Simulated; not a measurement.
# Ba2MgH6: which structure is lowest, part 3 of 4

Which of 2 starting structures gives the lowest energy for Ba2MgH6? Each is relaxed alike.

DFT PBE, scalar-relativistic, plane waves, PAW.

## Step 7: Rough relaxation on the coarse mesh (candidate B)

The input, input.yaml:

```yaml
crystal:
  lattice:
    - [5.3725878678, 0.0, 0.0]
    - [-2.6862939339, 4.6527975776, 0.0]
    - [0.0, 0.0, 5.027359813]
  atoms:
    - { symbol: Ba, position: [0.3333333333, 0.6666666667, 0.5] }
    - { symbol: Ba, position: [0.6666666667, 0.3333333333, 0.5] }
    - { symbol: Mg, position: [0.0, 0.0, 0.0] }
    - { symbol: H, position: [0.333, 0.0, 0.24] }
    - { symbol: H, position: [0.0, 0.333, 0.24] }
    - { symbol: H, position: [0.667, 0.667, 0.24] }
    - { symbol: H, position: [0.0, 0.667, 0.76] }
    - { symbol: H, position: [0.667, 0.0, 0.76] }
    - { symbol: H, position: [0.333, 0.333, 0.76] }
basis:
  ecutwfc: 420
kpoints:
  mp_grid: { grid: [6, 6, 4] }
hamiltonian:
  xc: pbe
scf:
  occupations: { method: gaussian, width: 0.1 }
  lower_state_search: "off"
output:
  forces: true
  stress: true
  eigenvalues: true
relax:
  adjacent_minimum: "off"
  f_tol: 0.04
  max_steps: 70
  cell: { stress_tol: 0.4 }
```

On the command line:

```sh
dft run input.yaml --threads 1 --pin off --max-ram 2560MiB --backend cpu --events-out ev --progress --plain --runs-dir out
```

What it wrote:

```text
Warning: RAYON_NUM_THREADS=1 ignored (pool sized by the plan → 1); use --threads N
Engine: dft, x86_64-unknown-linux-gnu
Pseudopotentials: kind: paw
Pseudopotential: Ba, paw, valence charge 10, recommended cutoff 420 eV (normal), Ba.paw
Pseudopotential: Mg, paw, valence charge 10, recommended cutoff 420 eV (normal), Mg.paw
Pseudopotential: H, paw, valence charge 1, recommended cutoff 420 eV (normal), H.paw
Functional definition: PBE
  parameter kappa = 0.804
  parameter beta = 0.06672455060314922
  exchange = pbe_x(kappa = kappa, mu = beta*pi^2/3)
  correlation = pbe_c(beta = beta)
Crystal: 9 atoms, lattice volume = 125.672 Å³
Basis set: ecut = 420 eV, 2459 PW (Γ), exchange–correlation on 72×72×72 points (8 copies of the dense FFT grid, shifted against one another)
Bands: 27, of which v1, the nominal top of the filled ones, is band 18 counted from 1 (17 counted from 0)
Symmetry: 12 space group operations
Space group: P-31m (ITA 162), of the structure as read, at distance tolerance 5.0e-5 Å
k-points: 24 of 144
Non-local potential: Ba, projectors of the file, l = 0: 3, l = 1: 2, l = 2: 2, l = 3: 2
Non-local potential: Mg, projectors of the file, l = 0: 3, l = 1: 2, l = 2: 1
Non-local potential: H, projectors of the file, l = 0: 2, l = 1: 1
PAW form: soft (Blöchl's): semilocal exchange-correlation on the pseudo side does not see the compensation charge
PAW one-centre angular grid: Ba, 194 points (default); XC on 64 Gauss nodes
PAW one-centre angular grid: Mg, 110 points (default); XC on 64 Gauss nodes
PAW one-centre angular grid: H, 110 points (default); XC on 64 Gauss nodes
Initial density: superposition of atomic densities (neutral atoms: chi_scale 0, normalization atom), corrected by the library's trained network
Initial wavefunctions: pseudopotential atomic-orbital guess
Functional: x = pbe(κ = 0.804, μ = 0.2195149727645171), c = pbe(β = 0.06672455060314922)
SCF iter   1: F=—  HF=-13915.981677 eV  |F-HF|=—  |Δ(HF+E_count)|=         —  Δρ=4.93e-3  dr2=5.79e-2  ethr=1.77e-3  ⟨swp⟩=10.9  Hψ=4107  notcnv=0  defer=4
preconditioner: auto → Resta (q_TF=auto, 2.215 Å⁻¹)  ε∞=3.0  [insulator: Δε(μ)=1.355 eV  Ē_g=11.557 eV  σ=0.100 eV  W_gap=1.00  n_scr=20 (ndim 8)  ℏωp=16.2 eV  f_vac=0.001  D(μ)=0.00/eV (n_scr^D=0)  ε∞_Penn≈3.0]
SCF iter   2: F=—  HF=-13915.970453 eV  |F-HF|=—  |Δ(HF+E_count)|=   1.12e-2  Δρ=2.59e-3  dr2=1.35e-2  ethr=1.61e-4  ⟨swp⟩=2.4  Hψ=1058  notcnv=0  defer=71
SCF iter   3: F=—  HF=-13915.969899 eV  |F-HF|=—  |Δ(HF+E_count)|=   5.54e-4  Δρ=5.07e-4  dr2=2.83e-4  ethr=3.74e-5  ⟨swp⟩=2.0  Hψ=784  notcnv=0  defer=71
SCF iter   4: F=—  HF=-13915.970191 eV  |F-HF|=—  |Δ(HF+E_count)|=   2.92e-4  Δρ=8.17e-5  dr2=7.21e-6  ethr=7.87e-7  ⟨swp⟩=2.0  Hψ=964  notcnv=0  defer=71
SCF iter   5: F=—  HF=-13915.970172 eV  |F-HF|=—  |Δ(HF+E_count)|=   1.93e-5  Δρ=2.08e-5  dr2=5.13e-7  ethr=2.00e-8  ⟨swp⟩=2.0  Hψ=1015  notcnv=0  defer=71
SCF iter   6: F=-13915.970173 eV  HF=-13915.970173 eV  |F-HF|=5.89e-8  |Δ(HF+E_count)|=   8.89e-7  Δρ=6.36e-6  dr2=4.43e-8  ethr=2.78e-10  ⟨swp⟩=12.0  Hψ=4141  notcnv=0
SCF 1 converged in 6 iterations: F = -13915.970173 eV  dr2 = 4.43e-8
relax step   1: F+E_penalty+E_count = -13915.97017277 eV  Δ(F+E_penalty+E_count) = +0.000e0 eV  max|allowed force component| = 1.736e0 eV/Å  Δτ_max = 0.0000 Å  P = +15.892 GPa  Ω = 125.672 Å³  (6 SCF iters, dr2 threshold 1.00e-7 eV, accepted)
Crystal: 9 atoms, lattice volume = 141.939 Å³
Basis set: ecut = 420 eV, 2801 PW (Γ), exchange–correlation on 72×72×72 points (8 copies of the dense FFT grid, shifted against one another)
Initial density: handed on by an earlier stage of this run
Initial wavefunctions: those handed on with the density
SCF iter   1: F=—  HF=-13919.124625 eV  |F-HF|=—  |Δ(HF+E_count)|=         —  Δρ=2.25e-2  dr2=1.33e0  ethr=3.10e-3  ⟨swp⟩=9.8  Hψ=4101  notcnv=0
preconditioner: auto → Resta (q_TF=auto, 2.171 Å⁻¹)  ε∞=2.8  [insulator: Δε(μ)=1.943 eV  Ē_g=11.500 eV  σ=0.100 eV  W_gap=1.00  n_scr=20 (ndim 8)  ℏωp=15.3 eV  f_vac=0.024  D(μ)=0.00/eV (n_scr^D=0)  ε∞_Penn≈2.8]
SCF iter   2: F=—  HF=-13918.773565 eV  |F-HF|=—  |Δ(HF+E_count)|=   3.51e-1  Δρ=1.01e-2  dr2=2.44e-1  ethr=3.10e-3  ⟨swp⟩=3.2  Hψ=1127  notcnv=0  defer=80
SCF iter   3: F=—  HF=-13918.706393 eV  |F-HF|=—  |Δ(HF+E_count)|=   6.72e-2  Δρ=1.23e-3  dr2=2.59e-3  ethr=6.79e-4  ⟨swp⟩=3.1  Hψ=1221  notcnv=0  defer=80
SCF iter   4: F=—  HF=-13918.707980 eV  |F-HF|=—  |Δ(HF+E_count)|=   1.59e-3  Δρ=3.57e-4  dr2=2.30e-4  ethr=7.19e-6  ⟨swp⟩=2.0  Hψ=992  notcnv=0  defer=80
SCF iter   5: F=—  HF=-13918.708102 eV  |F-HF|=—  |Δ(HF+E_count)|=   1.23e-4  Δρ=9.43e-5  dr2=2.13e-5  ethr=6.39e-7  ⟨swp⟩=2.8  Hψ=1125  notcnv=0  defer=80
SCF iter   6: F=—  HF=-13918.708133 eV  |F-HF|=—  |Δ(HF+E_count)|=   3.05e-5  Δρ=2.59e-5  dr2=9.99e-7  ethr=5.93e-8  ⟨swp⟩=2.8  Hψ=1047  notcnv=0  defer=80
SCF iter   7: F=-13918.708134 eV  HF=-13918.708134 eV  |F-HF|=9.50e-8  |Δ(HF+E_count)|=   1.00e-6  Δρ=6.44e-6  dr2=6.01e-8  ethr=2.50e-9  ⟨swp⟩=14.3  Hψ=4768  notcnv=0
the search or the solves at the SCF's close seem to have found levels that the self-consistency loop had missed (the run counts 1). By its estimate they hold under 1e-12 electrons; where the run keeps them, the occupations were computed again with them
SCF 2 converged in 7 iterations: F = -13918.708134 eV  dr2 = 6.01e-8
relax step   2: F+E_penalty+E_count = -13918.70813392 eV  Δ(F+E_penalty+E_count) = -2.738e0 eV  max|allowed force component| = 6.005e-1 eV/Å  Δτ_max = 0.1924 Å  P = +5.252 GPa  Ω = 141.939 Å³  energy of the carried Pulay correction = -9.089e-3 eV  (7 SCF iters, dr2 threshold 9.00e-7 eV, accepted)
Crystal: 9 atoms, lattice volume = 151.177 Å³
Basis set: ecut = 420 eV, 2909 PW (Γ), exchange–correlation on 72×72×72 points (8 copies of the dense FFT grid, shifted against one another)
iter 1 solved again at ethr=8.92e-4 eV; its pass at ethr=3.10e-3 eV (dr2=3.21e-1 eV) is discarded
SCF iter   1: F=—  HF=-13919.571925 eV  |F-HF|=—  |Δ(HF+E_count)|=         —  Δρ=1.15e-2  dr2=3.21e-1  ethr=8.92e-4  ⟨swp⟩=2.0  Hψ=5250  notcnv=0
preconditioner: auto → Resta (q_TF=auto, 2.148 Å⁻¹)  ε∞=2.7  [insulator: Δε(μ)=1.995 eV  Ē_g=11.435 eV  σ=0.100 eV  W_gap=1.00  n_scr=26 (ndim 8)  ℏωp=14.8 eV  f_vac=0.014  D(μ)=0.00/eV (n_scr^D=0)  ε∞_Penn≈2.7]
SCF iter   2: F=—  HF=-13919.494202 eV  |F-HF|=—  |Δ(HF+E_count)|=   7.77e-2  Δρ=5.56e-3  dr2=7.11e-2  ethr=8.92e-4  ⟨swp⟩=3.2  Hψ=1213  notcnv=0
SCF iter   3: F=—  HF=-13919.477065 eV  |F-HF|=—  |Δ(HF+E_count)|=   1.71e-2  Δρ=5.46e-4  dr2=5.35e-4  ethr=1.97e-4  ⟨swp⟩=2.3  Hψ=1114  notcnv=0
SCF iter   4: F=—  HF=-13919.477567 eV  |F-HF|=—  |Δ(HF+E_count)|=   5.02e-4  Δρ=1.55e-4  dr2=3.99e-5  ethr=1.49e-6  ⟨swp⟩=2.4  Hψ=1100  notcnv=0
SCF iter   5: F=—  HF=-13919.477609 eV  |F-HF|=—  |Δ(HF+E_count)|=   4.20e-5  Δρ=3.47e-5  dr2=1.39e-6  ethr=1.11e-7  ⟨swp⟩=2.5  Hψ=1114  notcnv=0
SCF iter   6: F=-13919.477610 eV  HF=-13919.477609 eV  |F-HF|=1.01e-7  |Δ(HF+E_count)|=   9.45e-7  Δρ=9.52e-6  dr2=1.11e-7  ethr=2.50e-9  ⟨swp⟩=10.9  Hψ=4483  notcnv=0
SCF 3 converged in 6 iterations: F = -13919.477610 eV  dr2 = 1.11e-7
relax step   3: F+E_penalty+E_count = -13919.47760958 eV  Δ(F+E_penalty+E_count) = -7.695e-1 eV  max|allowed force component| = 1.454e-1 eV/Å  Δτ_max = 0.1289 Å  P = +2.178 GPa  Ω = 151.177 Å³  energy of the carried Pulay correction = -1.378e-2 eV  (6 SCF iters, dr2 threshold 9.00e-7 eV, accepted)
Crystal: 9 atoms, lattice volume = 156.476 Å³
Basis set: ecut = 420 eV, 3021 PW (Γ), exchange–correlation on 72×72×72 points (8 copies of the dense FFT grid, shifted against one another)
iter 1 solved again at ethr=1.32e-4 eV; its pass at ethr=3.10e-3 eV (dr2=4.76e-2 eV) is discarded
SCF iter   1: F=—  HF=-13919.756237 eV  |F-HF|=—  |Δ(HF+E_count)|=         —  Δρ=4.85e-3  dr2=4.74e-2  ethr=1.32e-4  ⟨swp⟩=2.7  Hψ=5626  notcnv=0
preconditioner: auto → Resta (q_TF=auto, 2.136 Å⁻¹)  ε∞=2.7  [insulator: Δε(μ)=1.908 eV  Ē_g=11.317 eV  σ=0.100 eV  W_gap=1.00  n_scr=26 (ndim 8)  ℏωp=14.5 eV  f_vac=0.003  D(μ)=0.00/eV (n_scr^D=0)  ε∞_Penn≈2.7]
SCF iter   2: F=—  HF=-13919.750688 eV  |F-HF|=—  |Δ(HF+E_count)|=   5.55e-3  Δρ=2.48e-3  dr2=1.19e-2  ethr=1.32e-4  ⟨swp⟩=2.4  Hψ=961  notcnv=0
SCF iter   3: F=—  HF=-13919.751690 eV  |F-HF|=—  |Δ(HF+E_count)|=   1.00e-3  Δρ=3.55e-4  dr2=2.18e-4  ethr=3.31e-5  ⟨swp⟩=2.0  Hψ=975  notcnv=0
SCF iter   4: F=—  HF=-13919.752012 eV  |F-HF|=—  |Δ(HF+E_count)|=   3.22e-4  Δρ=1.05e-4  dr2=1.70e-5  ethr=6.05e-7  ⟨swp⟩=3.1  Hψ=1200  notcnv=0
SCF iter   5: F=—  HF=-13919.752011 eV  |F-HF|=—  |Δ(HF+E_count)|=   6.81e-7  Δρ=2.51e-5  dr2=1.01e-6  ethr=4.71e-8  ⟨swp⟩=3.1  Hψ=1202  notcnv=0
SCF iter   6: F=-13919.752011 eV  HF=-13919.752011 eV  |F-HF|=1.04e-8  |Δ(HF+E_count)|=   3.58e-7  Δρ=5.85e-6  dr2=6.64e-8  ethr=2.50e-9  ⟨swp⟩=11.1  Hψ=4696  notcnv=0
SCF 4 converged in 6 iterations: F = -13919.752011 eV  dr2 = 6.64e-8
relax step   4: F+E_penalty+E_count = -13919.75201136 eV  Δ(F+E_penalty+E_count) = -2.744e-1 eV  max|allowed force component| = 6.260e-2 eV/Å  Δτ_max = 0.0383 Å  P = +0.311 GPa  Ω = 156.476 Å³  energy of the carried Pulay correction = -1.633e-2 eV  (6 SCF iters, dr2 threshold 9.00e-7 eV, accepted)
Crystal: 9 atoms, lattice volume = 156.734 Å³
Basis set: ecut = 420 eV, 3075 PW (Γ), exchange–correlation on 72×72×72 points (8 copies of the dense FFT grid, shifted against one another)
iter 1 solved again at ethr=1.08e-4 eV; its pass at ethr=3.10e-3 eV (dr2=3.88e-2 eV) is discarded
SCF iter   1: F=—  HF=-13919.816874 eV  |F-HF|=—  |Δ(HF+E_count)|=         —  Δρ=3.89e-3  dr2=3.88e-2  ethr=1.08e-4  ⟨swp⟩=2.6  Hψ=5522  notcnv=0
preconditioner: auto → Resta (q_TF=auto, 2.135 Å⁻¹)  ε∞=2.7  [insulator: Δε(μ)=1.724 eV  Ē_g=11.264 eV  σ=0.100 eV  W_gap=1.00  n_scr=26 (ndim 8)  ℏωp=14.5 eV  f_vac=0.000  D(μ)=0.00/eV (n_scr^D=0)  ε∞_Penn≈2.7]
SCF iter   2: F=—  HF=-13919.810441 eV  |F-HF|=—  |Δ(HF+E_count)|=   6.43e-3  Δρ=1.91e-3  dr2=8.50e-3  ethr=1.08e-4  ⟨swp⟩=2.4  Hψ=973  notcnv=0
SCF iter   3: F=—  HF=-13919.810007 eV  |F-HF|=—  |Δ(HF+E_count)|=   4.34e-4  Δρ=2.47e-4  dr2=1.01e-4  ethr=2.36e-5  ⟨swp⟩=2.1  Hψ=943  notcnv=0
SCF iter   4: F=—  HF=-13919.810237 eV  |F-HF|=—  |Δ(HF+E_count)|=   2.30e-4  Δρ=5.88e-5  dr2=6.85e-6  ethr=2.80e-7  ⟨swp⟩=3.2  Hψ=1359  notcnv=0
SCF iter   5: F=-13919.810243 eV  HF=-13919.810243 eV  |F-HF|=6.53e-8  |Δ(HF+E_count)|=   6.13e-6  Δρ=1.27e-5  dr2=1.81e-7  ethr=2.50e-9  ⟨swp⟩=13.0  Hψ=4951  notcnv=0
SCF 5 converged in 5 iterations: F = -13919.810243 eV  dr2 = 1.81e-7
relax step   5: F+E_penalty+E_count = -13919.81024338 eV  Δ(F+E_penalty+E_count) = -5.823e-2 eV  max|allowed force component| = 3.138e-2 eV/Å  Δτ_max = 0.0370 Å  P = -0.364 GPa  Ω = 156.734 Å³  energy of the carried Pulay correction = -1.645e-2 eV  (5 SCF iters, dr2 threshold 9.00e-7 eV, accepted)
Crystal: 9 atoms, lattice volume = 155.390 Å³
Basis set: ecut = 420 eV, 3015 PW (Γ), exchange–correlation on 72×72×72 points (8 copies of the dense FFT grid, shifted against one another)
iter 1 solved again at ethr=7.93e-6 eV; its pass at ethr=3.10e-3 eV (dr2=2.85e-3 eV) is discarded
SCF iter   1: F=—  HF=-13919.816367 eV  |F-HF|=—  |Δ(HF+E_count)|=         —  Δρ=9.45e-4  dr2=2.95e-3  ethr=7.93e-6  ⟨swp⟩=3.2  Hψ=5178  notcnv=0
preconditioner: auto → Resta (q_TF=auto, 2.138 Å⁻¹)  ε∞=2.7  [insulator: Δε(μ)=1.727 eV  Ē_g=11.280 eV  σ=0.100 eV  W_gap=1.00  n_scr=26 (ndim 8)  ℏωp=14.6 eV  f_vac=0.001  D(μ)=0.00/eV (n_scr^D=0)  ε∞_Penn≈2.7]
SCF iter   2: F=—  HF=-13919.815845 eV  |F-HF|=—  |Δ(HF+E_count)|=   5.22e-4  Δρ=4.68e-4  dr2=6.44e-4  ethr=7.93e-6  ⟨swp⟩=2.0  Hψ=835  notcnv=0
SCF iter   3: F=—  HF=-13919.815964 eV  |F-HF|=—  |Δ(HF+E_count)|=   1.19e-4  Δρ=8.16e-5  dr2=1.39e-5  ethr=1.79e-6  ⟨swp⟩=2.0  Hψ=923  notcnv=0
SCF iter   4: F=—  HF=-13919.815977 eV  |F-HF|=—  |Δ(HF+E_count)|=   1.29e-5  Δρ=2.36e-5  dr2=1.66e-6  ethr=3.85e-8  ⟨swp⟩=3.0  Hψ=1210  notcnv=0
SCF iter   5: F=-13919.815978 eV  HF=-13919.815978 eV  |F-HF|=1.22e-8  |Δ(HF+E_count)|=   6.74e-7  Δρ=4.03e-6  dr2=3.02e-8  ethr=2.32e-9  ⟨swp⟩=10.6  Hψ=4562  notcnv=0
SCF 6 converged in 5 iterations: F = -13919.815978 eV  dr2 = 3.02e-8
relax step   6: F+E_penalty+E_count = -13919.81597772 eV  Δ(F+E_penalty+E_count) = -5.734e-3 eV  max|allowed force component| = 1.654e-2 eV/Å  Δτ_max = 0.0070 Å  P = -0.259 GPa  Ω = 155.390 Å³  energy of the carried Pulay correction = -1.582e-2 eV  (5 SCF iters, dr2 threshold 8.34e-7 eV, accepted)
Basis set: ecut = 420 eV, 3015 PW (Γ), exchange–correlation on 90×90×64 points (8 copies of the dense FFT grid, shifted against one another)
Initial wavefunctions: pseudopotential atomic-orbital guess (no wavefunctions were taken with the density)
iter 1 solved again at ethr=1.49e-6 eV; its pass at ethr=3.10e-3 eV (dr2=5.36e-4 eV) is discarded
SCF iter   1: F=—  HF=-13919.864522 eV  |F-HF|=—  |Δ(HF+E_count)|=         —  Δρ=1.24e-3  dr2=2.56e-4  ethr=1.49e-6  ⟨swp⟩=2.7  Hψ=5497  notcnv=0
preconditioner: auto → Resta (q_TF=auto, 2.138 Å⁻¹)  ε∞=2.7  [insulator: Δε(μ)=1.753 eV  Ē_g=11.286 eV  σ=0.100 eV  W_gap=1.00  n_scr=26 (ndim 8)  ℏωp=14.6 eV  f_vac=0.003  D(μ)=0.00/eV (n_scr^D=0)  ε∞_Penn≈2.7]
SCF iter   2: F=—  HF=-13919.871283 eV  |F-HF|=—  |Δ(HF+E_count)|=   6.76e-3  Δρ=6.37e-4  dr2=6.02e-5  ethr=7.10e-7  ⟨swp⟩=2.0  Hψ=792  notcnv=0
SCF iter   3: F=—  HF=-13919.873678 eV  |F-HF|=—  |Δ(HF+E_count)|=   2.40e-3  Δρ=4.57e-5  dr2=4.02e-7  ethr=1.67e-7  ⟨swp⟩=2.1  Hψ=936  notcnv=0
SCF iter   4: F=—  HF=-13919.873685 eV  |F-HF|=—  |Δ(HF+E_count)|=   6.53e-6  Δρ=3.35e-6  dr2=7.47e-9  ethr=1.12e-9  ⟨swp⟩=2.0  Hψ=1074  notcnv=0
SCF iter   5: F=-13919.873685 eV  HF=-13919.873685 eV  |F-HF|=8.40e-10  |Δ(HF+E_count)|=   8.05e-8  Δρ=3.75e-7  dr2=1.48e-10  ethr=1.60e-11  ⟨swp⟩=8.1  Hψ=2944  notcnv=0
SCF 7 converged in 5 iterations: F = -13919.873685 eV  dr2 = 1.48e-10
relax step   7: F+E_penalty+E_count = -13919.87368477 eV  Δ(F+E_penalty+E_count) = -5.771e-2 eV  max|allowed force component| = 1.688e-2 eV/Å  Δτ_max = 0.0000 Å  P = +0.028 GPa  Ω = 155.390 Å³  stress off target by 2.57e-1 GPa  SCF on the basis re-selected at this cell (its energy is not comparable with the rows above)  (5 SCF iters)
basis re-selected at this cell: Δ(F+E_penalty+E_count) = -5.771e-2 eV, ΔP = +0.286 GPa vs the last step (what re-selecting the basis moved, of the pressure what is left beyond the Pulay correction that the steps carried, after the strain that the cell walked since its last selection, with what the two solves' SCF thresholds leave and, on support functions, any second-order correction that the steps lacked; it is no measure of the basis error at this ecutwfc). The dense FFT grid was sized anew with the basis: this SCF ran on 45×45×32 points, the steps before it on 36×36×36, so part of this shift can come from that change (see relax.cell in the input reference). This SCF's stress stands 2.57e-1 GPa from its target on what of the cell is left free (relax.cell.stress_tol is 4.00e-1 GPa) and its largest allowed force component is 1.69e-2 eV/Å (relax.f_tol is 4.00e-2 eV/Å): within both
SCF converged after 5 iterations
Free energy (F): -13919.873685 eV
Harris-Foulkes:  -13919.873685 eV  (|F-HF|=8.40e-10)
Internal energy: -13919.873685 eV  (E = F + TS)
E sigma→0 (E₀):  -13919.873685 eV
Fermi energy:    4.947079 eV
--- Per-component energies (eV) ---
  E_band       = -526.301543
  E_kinetic    = 493.596684
  E_local      = -2564.108897  (includes V_loc(G=0)·N_el)
  E_nonlocal   = 217.247063
  E_hartree    = 904.901032
  E_xc         = -419.775132
  E_vxc        = -379.049528  (∫ρ·V_xc dr)
  E_paw        = -10747.208180  (= ΣΔE_a)
  E_vpaw       = -103.781882  (= ΣTr[D̂ρ^β])
  E_aug_tail   = -0.007182  (compensation charges beyond the density's cutoff)
  E_ewald      = -1804.519073
  E_smearing   = -0.000000  (= −TS)
  E_closure    = 0.000000  (closes the sum)
  Σ components = -13919.873685   (vs F -13919.873685, Δ=0.00e0)
--- Forces (eV/Å), atoms counted from 1 ---
  atom   1  Ba     0.00000000    -0.00000000     0.00000000
  atom   2  Ba     0.00000000     0.00000000    -0.00000000
  atom   3  Mg     0.00000000     0.00000000    -0.00000000
  atom   4  H      0.00961144     0.00000000     0.01688354
  atom   5  H     -0.00480572     0.00832375     0.01688354
  atom   6  H     -0.00480572    -0.00832375     0.01688354
  atom   7  H      0.00480572    -0.00832375    -0.01688354
  atom   8  H     -0.00961144    -0.00000000    -0.01688354
  atom   9  H      0.00480572     0.00832375    -0.01688354
  max |Σ_I F_I| component: 1.04e-17 eV/Å
--- Stress (GPa, compression-positive) ---
        0.170056       0.000000      -0.000000
        0.000000       0.170056       0.000000
       -0.000000      -0.000000      -0.257496
  P = ⅓ Tr σ = 0.0275 GPa (0.275 kbar)
--- Band table (eV; the first three rows and the last of 24) ---
  k-point 0: bands = ["-70.1627", "-36.9391", "-36.9032", "-36.9032", "-23.1552", "-22.9368", "-8.7832", "-8.7832", "-8.3247", "-8.0434", "-7.9183", "-7.9183", "-0.4559", "1.9823", "1.9823", "3.7357", "3.7357", "4.0582", "5.8155", "7.2989", "7.5310", "7.5310", "7.7176", "8.3344", "8.3344", "9.2984", "9.2984"]
  k-point 1: bands = ["-70.1627", "-36.9392", "-36.9032", "-36.9032", "-23.1489", "-22.9315", "-8.7662", "-8.7662", "-8.4550", "-8.1383", "-7.9055", "-7.9055", "0.0223", "2.1287", "2.1287", "2.9981", "3.2709", "3.2709", "6.9611", "6.9611", "6.9653", "8.1981", "8.1981", "8.2473", "8.3967", "9.8380", "9.8380"]
  k-point 2: bands = ["-70.1627", "-36.9392", "-36.9032", "-36.9032", "-23.1427", "-22.9261", "-8.7491", "-8.7491", "-8.5792", "-8.2304", "-7.8926", "-7.8926", "0.9962", "1.6433", "2.5079", "2.5079", "2.6300", "2.6300", "6.4782", "6.4782", "8.2067", "8.2067", "8.7337", "9.2882", "10.0508", "10.3339", "10.3633"]
  k-point 23: bands = ["-70.1627", "-36.9392", "-36.9032", "-36.9032", "-23.0418", "-23.0418", "-8.9147", "-8.3644", "-8.3644", "-8.2812", "-8.2812", "-7.7274", "0.7103", "2.0535", "2.0535", "2.1155", "3.0902", "3.0902", "7.2389", "7.2389", "7.2902", "7.8025", "7.8025", "8.4559", "9.8424", "10.3106", "10.3106"]
--- Relaxed structure (6 steps of the walk, 6 accepted, 1 SCFs on fresh bases) ---
  F+E_penalty+E_count = -13919.87368477 eV   max|allowed force component| = 1.688e-2 eV/Å   (the final SCF, on the basis selected at the relaxed cell)
  cell:  # Å, volume = 155.3897 Å³
    - [6.309778875629401, -8.951590882353252e-34, -6.610405574660863e-33]
    - [-3.1548894378147003, 5.464428798557472, 1.5162093007758762e-33]
    - [-4.896963956008384e-33, -5.799036263694139e-33, 4.506748268971308]
  atoms:
    - { symbol: Ba, position: [0.3333333333333332, 0.6666666666666666, 0.5] }
    - { symbol: Ba, position: [0.6666666666666667, 0.33333333333333326, 0.5] }
    - { symbol: Mg, position: [-2.3700478050055248e-18, -4.349735877301598e-19, -6.1343388197645e-19] }
    - { symbol: H, position: [0.282235570223751, -4.349735877301622e-19, 0.22293535392990166] }
    - { symbol: H, position: [-2.7755575615628914e-17, 0.28223557022375095, 0.22293535392990166] }
    - { symbol: H, position: [0.717764429776249, 0.717764429776249, 0.22293535392990166] }
    - { symbol: H, position: [1.0153966595955125e-33, 0.717764429776249, 0.7770646460700984] }
    - { symbol: H, position: [0.717764429776249, -4.349735877301585e-19, 0.7770646460700984] }
    - { symbol: H, position: [0.282235570223751, 0.28223557022375095, 0.7770646460700984] }
```

Wall time 61 s (1 thread of Intel Xeon at 2.70GHz, shared host); peak memory 0.46 GiB.

Step by step:

| step | energy from step 1 (eV/cell) | largest force component (eV/Å) | pressure (GPa) | volume (Å³) |
| --- | --- | --- | --- | --- |
| 1 | 0.0000 | 1.7363 | 15.89 | 125.67 |
| 2 | -2.7380 | 0.6005 | 5.25 | 141.94 |
| 3 | -3.5074 | 0.1454 | 2.18 | 151.18 |
| 4 | -3.7818 | 0.0626 | 0.31 | 156.48 |
| 5 | -3.8401 | 0.0314 | -0.36 | 156.73 |
| 6 | -3.8458 | 0.0165 | -0.26 | 155.39 |
| 7 | -3.9035 | 0.0169 | 0.03 | 155.39 |

Step 1 is the start. Step 7 repeats the geometry before it on a plane-wave basis chosen anew for that cell, so its energy need not be comparable with the rows above.

|  | before | after | change |
| --- | --- | --- | --- |
| a (Å) | 5.373 | 6.310 | +17.4 % |
| b (Å) | 5.373 | 6.310 | +17.4 % |
| c (Å) | 5.027 | 4.507 | -10.4 % |
| volume (Å³/atom) | 13.96 | 17.27 | +23.6 % |
| shortest distance (Å) | 2.158 | 2.045 | -5.2 % |
| space group (0.01 Å) | P-31m | P-31m | same |

Forces and stress were held to the start's 12 operations: a distortion of lower symmetry was not tested.

(Part 3 of 4 ends here.)
